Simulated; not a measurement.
# Ionisation of Tc: one atom, several choices of relativity

Aim: the ionisation energy of Tc ([Kr] 4d5 5s2) to Tc⁺ ([Kr] 4d5 5s1) for each choice of relativity, and which comes nearest the tabulated value.

Method: Kohn-Sham, PBE, spin-unpolarised, spherical densities. Code: a radial shooting solver on a logarithmic mesh, Libxc functionals.

## 1. Starting point

```
element       : technetium (Z = 43)
charge        : 0
electrons     : 43
configuration : [Kr] 4d5 5s2
ion           : Tc⁺, [Kr] 4d5 5s1
choices       : non-relativistic; scalar-relativistic; Dirac, 2j+1 shares; Dirac, low j first; scalar-relativistic, finite nucleus; Dirac, 2j+1 shares, finite nucleus; Dirac, c × 2; Dirac, c × 5; Dirac, c × 3
```

## 2. non-relativistic: Tc

The run's settings:

```text
Z 43
configuration [Kr] 4d5 5s2 5p0 6s0
relativity non-relativistic
functional pbe,pbe
spin unpolarised
nucleus point
```

## 3. non-relativistic: Tc⁺

The run's settings:

```text
Z 43
configuration [Kr] 4d5 5s1
relativity non-relativistic
functional pbe,pbe
spin unpolarised
nucleus point
```

## 4. scalar-relativistic: Tc

The run's settings:

```text
Z 43
configuration [Kr] 4d5 5s2 5p0 6s0
relativity scalar-relativistic
functional pbe,pbe
spin unpolarised
nucleus point
c 137.035999084
```

## 5. scalar-relativistic: Tc⁺

The run's settings:

```text
Z 43
configuration [Kr] 4d5 5s1
relativity scalar-relativistic
functional pbe,pbe
spin unpolarised
nucleus point
c 137.035999084
```

## 6. Dirac, 2j+1 shares: Tc

The run's settings:

```text
Z 43
configuration [Kr] 4d5 5s2 5p0 6s0
relativity Dirac
functional pbe,pbe
spin unpolarised
j_filling average
nucleus point
c 137.035999084
```

## 7. Dirac, 2j+1 shares: Tc⁺

Input: that of step 6 with these lines changed.

```diff
@@ -1,3 +1,3 @@
 Z 43
-configuration [Kr] 4d5 5s2 5p0 6s0
+configuration [Kr] 4d5 5s1
 relativity Dirac
```

## 8. Dirac, low j first: Tc

The run's settings:

```text
Z 43
configuration [Kr] 4d5 5s2 5p0 6s0
relativity Dirac
functional pbe,pbe
spin unpolarised
j_filling energy
nucleus point
c 137.035999084
```

## 9. Dirac, low j first: Tc⁺

Input: that of step 8 with these lines changed.

```diff
@@ -1,3 +1,3 @@
 Z 43
-configuration [Kr] 4d5 5s2 5p0 6s0
+configuration [Kr] 4d5 5s1
 relativity Dirac
```

## 10. scalar-relativistic, finite nucleus: Tc

The run's settings:

```text
Z 43
configuration [Kr] 4d5 5s2 5p0 6s0
relativity scalar-relativistic
functional pbe,pbe
spin unpolarised
nucleus finite rms 4.4112 fm
c 137.035999084
```

## 11. scalar-relativistic, finite nucleus: Tc⁺

The run's settings:

```text
Z 43
configuration [Kr] 4d5 5s1
relativity scalar-relativistic
functional pbe,pbe
spin unpolarised
nucleus finite rms 4.4112 fm
c 137.035999084
```

## 12. Dirac, 2j+1 shares, finite nucleus: Tc

The run's settings:

```text
Z 43
configuration [Kr] 4d5 5s2 5p0 6s0
relativity Dirac
functional pbe,pbe
spin unpolarised
j_filling average
nucleus finite rms 4.4112 fm
c 137.035999084
```

## 13. Dirac, 2j+1 shares, finite nucleus: Tc⁺

Input: that of step 12 with these lines changed.

```diff
@@ -1,3 +1,3 @@
 Z 43
-configuration [Kr] 4d5 5s2 5p0 6s0
+configuration [Kr] 4d5 5s1
 relativity Dirac
```

## 14. Dirac, c × 2: Tc

The run's settings:

```text
Z 43
configuration [Kr] 4d5 5s2 5p0 6s0
relativity Dirac
functional pbe,pbe
spin unpolarised
j_filling average
nucleus point
c 274.072
```

## 15. Dirac, c × 2: Tc⁺

The run's settings:

```text
Z 43
configuration [Kr] 4d5 5s1
relativity Dirac
functional pbe,pbe
spin unpolarised
j_filling average
nucleus point
c 274.072
```

## 16. Dirac, c × 5: Tc

The run's settings:

```text
Z 43
configuration [Kr] 4d5 5s2 5p0 6s0
relativity Dirac
functional pbe,pbe
spin unpolarised
j_filling average
nucleus point
c 685.18
```

## 17. Dirac, c × 5: Tc⁺

The run's settings:

```text
Z 43
configuration [Kr] 4d5 5s1
relativity Dirac
functional pbe,pbe
spin unpolarised
j_filling average
nucleus point
c 685.18
```

## 18. Dirac, c × 3: Tc

The run's settings:

```text
Z 43
configuration [Kr] 4d5 5s2 5p0 6s0
relativity Dirac
functional pbe,pbe
spin unpolarised
j_filling average
nucleus point
c 411.108
```

## 19. Dirac, c × 3: Tc⁺

The run's settings:

```text
Z 43
configuration [Kr] 4d5 5s1
relativity Dirac
functional pbe,pbe
spin unpolarised
j_filling average
nucleus point
c 411.108
```

**Question.** What will these runs give? Wanted: for each run, relativity; E(Tc); Δ-SCF; −ε(HOMO); <r> HOMO; error.

**Answer**, as computed:

```tsv
relativity	E(Tc) (hartree)	Δ-SCF (eV)	−ε(HOMO) (eV)	<r> HOMO (bohr)	error (eV)
non-relativistic	-4206.25537	7.809	4.789	3.407	+0.69
scalar-relativistic	-4285.59229	8.154	5.043	3.300	+1.03
Dirac, 2j+1 shares	-4286.27089	8.154	5.043	3.301	+1.03
Dirac, low j first	-4286.29186	8.135	5.027	3.305	+1.02
scalar-relativistic, finite nucleus	-4285.52774	8.153	5.043	3.300	+1.03
Dirac, 2j+1 shares, finite nucleus	-4286.20622	8.154	5.043	3.301	+1.03
Dirac, c × 2	-4225.53552	7.890	4.848	3.381	+0.77
Dirac, c × 5	-4209.30969	7.822	4.798	3.403	+0.70
Dirac, c × 3	-4214.76805	7.845	4.815	3.396	+0.73
```

In words: The NIST Atomic Spectra Database lists 7.119 eV (measured). The smallest miss is that of non-relativistic (+0.69 eV), the largest that of Dirac, 2j+1 shares (+1.03 eV). A non-relativistic run comes nearest only by cancelling errors. Runs with a scaled speed of light are not ranked. The ionisation energies span 0.34 eV, the total energies of Tc 2178 eV (scaled speeds of light included): most of the change in the total cancels in the difference. From the non-relativistic level to Dirac, 2j+1 shares, finite nucleus the 1s level goes from -20319 to -20858 eV and the ionisation energy moves by +0.34 eV. Levels marked c × scale the speed of light and are no model of nature. Spin polarisation and multiplet splitting of open shells are left out at every level.

**Sources of the measured values.**

From NIST Atomic Spectra Database: ionisation energy of Tc 7.11938 eV.

Timing: 18 timed runs behind this needed 0.09 to 0.2 s of wall time each (median 0.14 s), on one thread (processor not recorded).
